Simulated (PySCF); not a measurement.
**Nitrogen: the same states on changed settings**

The task here is to estimate one member of a computed series from the others.

Program: PySCF 2.14.0. Level of theory: unrestricted determinants in a Gaussian basis, no spin-orbit coupling in the energies. These are calculated values, not measurements, unless marked.

**The atom as given**

| Property | Result |
| --- | --- |
| Element | nitrogen (Z = 7) |
| Basis | x2c-TZVPall |
| Hamiltonian | the spin-free X2C one-electron Hamiltonian (Gaussian nucleus) |
| State 1 | N: [He] 2s2 2p3, high-spin 4S determinant |
| State 2 | N⁺: [He] 2s2 2p2, high-spin 3P determinant |
| Methods | UHF, M06-L, M06-2X, MP2, CCSD(T) |
| Core shells frozen in the correlated runs | valence: 1s2 (for N) |

The outer shells:

N [He] 2s2 2p3
```
[He] core
2s [↑↓]
2p [↑ ][↑ ][↑ ]
```

N+ [He] 2s2 2p2
```
[He] core
2s [↑↓]
2p [↑ ][↑ ][  ]
```

The sound run (x2c-TZVPall, scalar relativity by spin-free X2C-1e, symmetry-adapted start, fine grid, valence correlation) gave:

```csv
species,method,energy (hartree)
N,UHF,-54.43200
N,M06-L,-54.62937
N,M06-2X,-54.61785
N,MP2 (valence),-54.52692
N,CCSD(T) (valence),-54.54525
N⁺,UHF,-53.92152
N⁺,M06-L,-54.08911
N⁺,M06-2X,-54.08382
N⁺,MP2 (valence),-53.99196
N⁺,CCSD(T) (valence),-54.01473
```

The runs were made by one driver on top of PySCF. The scripts below sum up each run's settings (the driver also hands on starting orbitals that pick excited configurations, and frozen orbitals as a list rather than a count), and the logs come from the driver's own runs.

Set-up of the first run:

The driver's launch:

```sh
> OMP_NUM_THREADS=1 python atomrun2.py TASK.json OUT
```

Contents of input.py:

```python
from pyscf import gto, scf, dft, mp, cc
import basis_set_exchange as bse
mol = gto.M(atom="N 0 0 0", charge=0, spin=3, symmetry="D2h",
            basis=gto.basis.parse(bse.get_basis("x2c-TZVPall", elements=["N"], fmt="nwchem", header=False)),
            nucmod="G")
mf = scf.UHF(mol).sfx2c1e()
mf.irrep_nelec = {'Ag': (2, 2), 'B1u': (1, 0), 'B2u': (1, 0), 'B3u': (1, 0)}
mf.init_guess = "sap"
mf.max_cycle = 50
mf.kernel()
```

Among the steps run: Changed run, N: the ladder of methods; Changed run, N⁺.

One of the session's tables, all rows but one given; the rest of the session is left out.

Ionisation energy of N:

| method | sound run (eV) |
| --- | --- |
| UHF | 13.891 |
| M06-L | 14.701 |
| M06-2X | ? |
| MP2 | 14.557 |
| SCS-MP2 | 14.304 |
| CCSD | 14.417 |
| CCSD(T) | 14.436 |

Estimate the missing values for M06-2X.

**Answer.** sound run (eV): 14.532. In the column «sound run (eV)» it lies between CCSD(T) (14.436) and MP2 (14.557).

Time and hardware: 18 of the runs behind this (PySCF) needed 0.01 to 0.27 s of wall time each (median 0.22 s), on one thread of Intel Xeon Platinum 8559C. The hosts were shared with other jobs. Work shared with other runs, such as the integrals, isn't counted.
